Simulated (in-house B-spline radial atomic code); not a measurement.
# Db⁵⁺: a fraction of an electron removed from 5f, part 2 of 2

The exact energy is linear between whole electron numbers. How far does PBE0 stray from that for Db⁵⁺, with charge removed from 5f step by step?

Calculated with an in-house B-spline radial atomic code; scalar-relativistic (X2C) PBE0, spin-polarised. The exact energy is linear between whole electron numbers. How far does PBE0 stray from that for Db⁵⁺, with charge removed from 5f step by step? Earlier steps stand in the parts before.

### Step 9. 0.69 electron removed from 5f

Settings, as recorded:

```ini
Z = 105
electrons = 99.31
configuration = [Rn] 5f13.31
hamiltonian = x2c
method = pbe0
spin_polarised = True
nucleus = fermi
rms_radius = 5.959947587995139
mass_number = 268
atomic_mass = 268.125669
speed_of_light = 137.035999084
```

Result record:

```text
{
  "status": "converged",
  "scf [iteration, energy, orbital gradient]": [
    [1, -39487.4849934, 2.46],
    [2, -39501.3394437, 0.813],
    [3, -39513.1598146, 0.159],
    [4, -39513.55295, 0.0529],
    [5, -39513.5953269, 0.0266],
    [6, -39513.600429, 0.00115],
    [7, -39513.6004363, 0.000226],
    [8, -39513.600437, 0.000124],
    [9, -39513.6004374, 3.45e-06],
    [10, -39513.6004374, 3.23e-07]
  ],
  "energy [hartree]": {"total": -39513.6004374, "kinetic": 52918.8318647, "nuclear": -106030.672472, "coulomb": 14224.3550041, "exact_exchange": -153.61983084, "xc": -472.495003842},
  "orbitals [hartree, bohr; first row names the columns]": [
    ["name", "occ", "eps", "<r>"],
    ["1s up", 1.0, -5919.4474, 0.010028],
    ["1s down", 1.0, -5919.4474, 0.010028],
    ["2s up", 1.0, -1171.2693, 0.04515],
    ["2s down", 1.0, -1171.269, 0.04515],
    ["2p up", 3.0, -931.07098, 0.044107],
    ["2p down", 3.0, -931.0707, 0.044107],
    ["3s up", 1.0, -310.72642, 0.11937],
    ["3s down", 1.0, -310.72014, 0.11937],
    ["3p up", 3.0, -245.55681, 0.12617],
    ["3p down", 3.0, -245.54974, 0.12617],
    ["3d up", 5.0, -195.24205, 0.1172],
    ["3d down", 5.0, -195.23542, 0.11719],
    ["4s up", 1.0, -87.550047, 0.25696],
    ["4s down", 1.0, -87.546213, 0.25697],
    ["4p up", 3.0, -66.200568, 0.28117],
    ["4p down", 3.0, -66.197351, 0.28117],
    ["4d up", 5.0, -47.212971, 0.29252],
    ["4d down", 5.0, -47.209209, 0.29251],
    ["5s up", 1.0, -23.089365, 0.51713],
    ["5s down", 1.0, -23.070661, 0.51699],
    ["5p up", 3.0, -16.074888, 0.58632],
    ["5p down", 3.0, -16.050892, 0.58616],
    ["4f up", 7.0, -29.418459, 0.28067],
    ["4f down", 7.0, -29.411119, 0.28067],
    ["5d up", 5.0, -9.4159357, 0.67489],
    ["5d down", 5.0, -9.385852, 0.67478],
    ["6s up", 1.0, -5.6417251, 1.0986],
    ["6s down", 1.0, -5.6253433, 1.0997],
    ["6p up", 3.0, -3.8189543, 1.3339],
    ["6p down", 3.0, -3.8080986, 1.3359],
    ["5f up", 7.0, -3.4543243, 0.87119],
    ["5f down", 6.31, -3.4087884, 0.87345]
  ],
  "sum_r [bohr^k]": {"-1": 1084.085, "1": 44.71559, "2": 37.88441},
  "energy_minus_base [hartree]": 2.18325161
}
```

Run time: 0.27 s. Hardware: 1 thread, shared host.

### Step 10. 0.78 electron removed from 5f

Changes to the settings of step 9:

```diff
@@ -1,4 +1,4 @@
 Z = 105
-electrons = 99.31
-configuration = [Rn] 5f13.31
+electrons = 99.22
+configuration = [Rn] 5f13.22
 hamiltonian = x2c
```

Result record:

```text
{
  "status": "converged",
  "scf [iteration, energy, orbital gradient]": [
    [1, -39485.9983383, 2.46],
    [2, -39500.5665416, 0.833],
    [3, -39512.8219363, 0.165],
    [4, -39513.2407308, 0.0538],
    [5, -39513.2854038, 0.027],
    [6, -39513.2907263, 0.00123],
    [7, -39513.2907341, 0.000385],
    [8, -39513.2907373, 0.000148],
    [9, -39513.2907378, 3.89e-06],
    [10, -39513.2907378, 3.2e-07]
  ],
  "energy [hartree]": {"total": -39513.2907378, "kinetic": 52918.6237466, "nuclear": -106022.857465, "coulomb": 14216.9561928, "exact_exchange": -153.589575582, "xc": -472.423636472},
  "orbitals [hartree, bohr; first row names the columns]": [
    ["name", "occ", "eps", "<r>"],
    ["1s up", 1.0, -5919.5224, 0.010028],
    ["1s down", 1.0, -5919.5224, 0.010028],
    ["2s up", 1.0, -1171.3458, 0.04515],
    ["2s down", 1.0, -1171.3455, 0.04515],
    ["2p up", 3.0, -931.14749, 0.044107],
    ["2p down", 3.0, -931.14717, 0.044107],
    ["3s up", 1.0, -310.80481, 0.11937],
    ["3s down", 1.0, -310.79769, 0.11937],
    ["3p up", 3.0, -245.63523, 0.12617],
    ["3p down", 3.0, -245.62722, 0.12617],
    ["3d up", 5.0, -195.32042, 0.1172],
    ["3d down", 5.0, -195.3129, 0.11719],
    ["4s up", 1.0, -87.62769, 0.25696],
    ["4s down", 1.0, -87.623345, 0.25697],
    ["4p up", 3.0, -66.278016, 0.28117],
    ["4p down", 3.0, -66.274369, 0.28117],
    ["4d up", 5.0, -47.290386, 0.29252],
    ["4d down", 5.0, -47.286122, 0.2925],
    ["5s up", 1.0, -23.166496, 0.51711],
    ["5s down", 1.0, -23.145294, 0.51695],
    ["5p up", 3.0, -16.151357, 0.58626],
    ["5p down", 3.0, -16.124164, 0.58608],
    ["4f up", 7.0, -29.496258, 0.28066],
    ["4f down", 7.0, -29.487938, 0.28067],
    ["5d up", 5.0, -9.4910072, 0.67467],
    ["5d down", 5.0, -9.4569286, 0.67456],
    ["6s up", 1.0, -5.7068024, 1.0973],
    ["6s down", 1.0, -5.6882608, 1.0985],
    ["6p up", 3.0, -3.8778033, 1.3308],
    ["6p down", 3.0, -3.865504, 1.333],
    ["5f up", 7.0, -3.5250583, 0.86934],
    ["5f down", 6.22, -3.4734701, 0.87185]
  ],
  "sum_r [bohr^k]": {"-1": 1084.011, "1": 44.59094, "2": 37.68371},
  "energy_minus_base [hartree]": 2.49295117
}
```

Run time: 0.27 s. Hardware: 1 thread, shared host.

### Step 11. 0.92 electron removed from 5f

Changes to the settings of step 10:

```diff
@@ -1,4 +1,4 @@
 Z = 105
-electrons = 99.22
-configuration = [Rn] 5f13.22
+electrons = 99.08
+configuration = [Rn] 5f13.08
 hamiltonian = x2c
```

Result record:

```text
{
  "status": "converged",
  "scf [iteration, energy, orbital gradient]": [
    [1, -39483.749723, 2.46],
    [2, -39499.4199282, 0.861],
    [3, -39512.2858458, 0.174],
    [4, -39512.7436689, 0.0551],
    [5, -39512.7917104, 0.0273],
    [6, -39512.7973569, 0.00154],
    [7, -39512.7973664, 0.000674],
    [8, -39512.7973777, 0.000154],
    [9, -39512.7973782, 4.24e-06],
    [10, -39512.7973782, 3.15e-07]
  ],
  "energy [hartree]": {"total": -39512.7973782, "kinetic": 52918.2896942, "nuclear": -106010.622911, "coulomb": 14205.3905803, "exact_exchange": -153.542815617, "xc": -472.311926001},
  "orbitals [hartree, bohr; first row names the columns]": [
    ["name", "occ", "eps", "<r>"],
    ["1s up", 1.0, -5919.6399, 0.010028],
    ["1s down", 1.0, -5919.6399, 0.010028],
    ["2s up", 1.0, -1171.4656, 0.04515],
    ["2s down", 1.0, -1171.4653, 0.04515],
    ["2p up", 3.0, -931.26727, 0.044107],
    ["2p down", 3.0, -931.2669, 0.044107],
    ["3s up", 1.0, -310.92755, 0.11937],
    ["3s down", 1.0, -310.91911, 0.11937],
    ["3p up", 3.0, -245.75802, 0.12617],
    ["3p down", 3.0, -245.74853, 0.12617],
    ["3d up", 5.0, -195.44311, 0.1172],
    ["3d down", 5.0, -195.43419, 0.11719],
    ["4s up", 1.0, -87.749227, 0.25696],
    ["4s down", 1.0, -87.744081, 0.25696],
    ["4p up", 3.0, -66.399243, 0.28117],
    ["4p down", 3.0, -66.394923, 0.28117],
    ["4d up", 5.0, -47.411559, 0.29251],
    ["4d down", 5.0, -47.406507, 0.2925],
    ["5s up", 1.0, -23.28717, 0.51707],
    ["5s down", 1.0, -23.262056, 0.51688],
    ["5p up", 3.0, -16.270973, 0.58616],
    ["5p down", 3.0, -16.238774, 0.58594],
    ["4f up", 7.0, -29.618035, 0.28066],
    ["4f down", 7.0, -29.608179, 0.28067],
    ["5d up", 5.0, -9.6084073, 0.67433],
    ["5d down", 5.0, -9.5680812, 0.6742],
    ["6s up", 1.0, -5.8084796, 1.0951],
    ["6s down", 1.0, -5.7865674, 1.0966],
    ["6p up", 3.0, -3.9697695, 1.3261],
    ["6p down", 3.0, -3.9552123, 1.3286],
    ["5f up", 7.0, -3.6356853, 0.8665],
    ["5f down", 6.08, -3.5746305, 0.86939]
  ],
  "sum_r [bohr^k]": {"-1": 1083.894, "1": 44.39828, "2": 37.37552},
  "energy_minus_base [hartree]": 2.98631074
}
```

It took 0.26 s on 1 thread, shared host.

### Step 12. 1 electron removed from 5f

Changes to the settings of step 11:

```diff
@@ -1,4 +1,4 @@
 Z = 105
-electrons = 99.08
-configuration = [Rn] 5f13.08
+electrons = 99.0
+configuration = [Rn] 5f13
 hamiltonian = x2c
```

Result record:

```text
{
  "status": "converged",
  "scf [iteration, energy, orbital gradient]": [
    [1, -39482.5237104, 2.46],
    [2, -39498.8018974, 0.876],
    [3, -39511.9744921, 0.179],
    [4, -39512.4534477, 0.0557],
    [5, -39512.5032387, 0.0275],
    [6, -39512.5090552, 0.00173],
    [7, -39512.5090665, 0.00084],
    [8, -39512.5090846, 0.000153],
    [9, -39512.5090852, 4.31e-06],
    [10, -39512.5090852, 3.11e-07]
  ],
  "energy [hartree]": {"total": -39512.5090852, "kinetic": 52918.0931338, "nuclear": -106003.589464, "coulomb": 14198.7512277, "exact_exchange": -153.516265912, "xc": -472.247717155},
  "orbitals [hartree, bohr; first row names the columns]": [
    ["name", "occ", "eps", "<r>"],
    ["1s up", 1.0, -5919.7074, 0.010028],
    ["1s down", 1.0, -5919.7074, 0.010028],
    ["2s up", 1.0, -1171.5345, 0.04515],
    ["2s down", 1.0, -1171.5342, 0.04515],
    ["2p up", 3.0, -931.33613, 0.044107],
    ["2p down", 3.0, -931.33573, 0.044107],
    ["3s up", 1.0, -310.99811, 0.11937],
    ["3s down", 1.0, -310.98892, 0.11937],
    ["3p up", 3.0, -245.82861, 0.12617],
    ["3p down", 3.0, -245.81827, 0.12617],
    ["3d up", 5.0, -195.51365, 0.1172],
    ["3d down", 5.0, -195.50393, 0.11719],
    ["4s up", 1.0, -87.819089, 0.25696],
    ["4s down", 1.0, -87.813481, 0.25696],
    ["4p up", 3.0, -66.468922, 0.28117],
    ["4p down", 3.0, -66.464215, 0.28117],
    ["4d up", 5.0, -47.481207, 0.29251],
    ["4d down", 5.0, -47.475702, 0.2925],
    ["5s up", 1.0, -23.356502, 0.51705],
    ["5s down", 1.0, -23.329137, 0.51685],
    ["5p up", 3.0, -16.339683, 0.5861],
    ["5p down", 3.0, -16.304607, 0.58587],
    ["4f up", 7.0, -29.688032, 0.28065],
    ["4f down", 7.0, -29.677293, 0.28066],
    ["5d up", 5.0, -9.6758299, 0.67414],
    ["5d down", 5.0, -9.6319155, 0.67399],
    ["6s up", 1.0, -5.866822, 1.0939],
    ["6s down", 1.0, -5.8429778, 1.0955],
    ["6p up", 3.0, -4.0225509, 1.3234],
    ["6p down", 3.0, -4.0066967, 1.3262],
    ["5f up", 7.0, -3.6992237, 0.8649],
    ["5f down", 6.0, -3.6327311, 0.868]
  ],
  "sum_r [bohr^k]": {"-1": 1083.828, "1": 44.28887, "2": 37.20156},
  "energy_minus_base [hartree]": 3.27460382
}
```

It took 0.26 s on 1 thread, shared host.

### Step 13. Results

The summary covers parts 1 to 2.

| fraction | energy change (eV) | less the straight line (eV) | level 5f down (eV) | sum of <r²> (bohr²) |
| --- | --- | --- | --- | --- |
| 0 | 0.0000 | 0.0000 | -79.519 | 39.496 |
| 0.12 | 9.6783 | -1.0144 | -81.789 | 39.206 |
| 0.21 | 17.1163 | -1.5961 | -83.500 | 38.991 |
| 0.32 | 26.4167 | -2.0973 | -85.602 | 38.732 |
| 0.44 | 36.8272 | -2.3796 | -87.908 | 38.453 |
| 0.5 | 42.1365 | -2.4168 | -89.067 | 38.315 |
| 0.53 | 44.8172 | -2.4093 | -89.647 | 38.246 |
| 0.69 | 59.4093 | -2.0742 | -92.758 | 37.884 |
| 0.78 | 67.8367 | -1.6664 | -94.518 | 37.684 |
| 0.92 | 81.2617 | -0.7163 | -97.271 | 37.376 |
| 1 | 89.1065 | 0.0000 | -98.852 | 37.202 |

What this shows: From fraction 0 to 1 the energy changes by 89.107 eV. It sags under the straight line by up to 2.42 eV (at 0.5); exact theory is straight between whole electron numbers, so this convex bend is an error (delocalisation) that favours fractional charges. Slater's transition state, the slope from the orbital energy at fraction 0.5 (Janak's theorem), gives 89.067 eV for the whole step. The tabulated ionisation energy is 86 ± 2 eV (tabulated theoretical; NIST Atomic Spectra Database), so the whole step is off by +3.11 eV, and minus the highest level at fraction 0 (79.519 eV) by -6.48 eV. Spin-orbit coupling is left out. Here exact exchange is taken at spherical fractional occupations, which leaves self-interaction in open p, d and f shells; that spoils the energies somewhat, at whole numbers too.
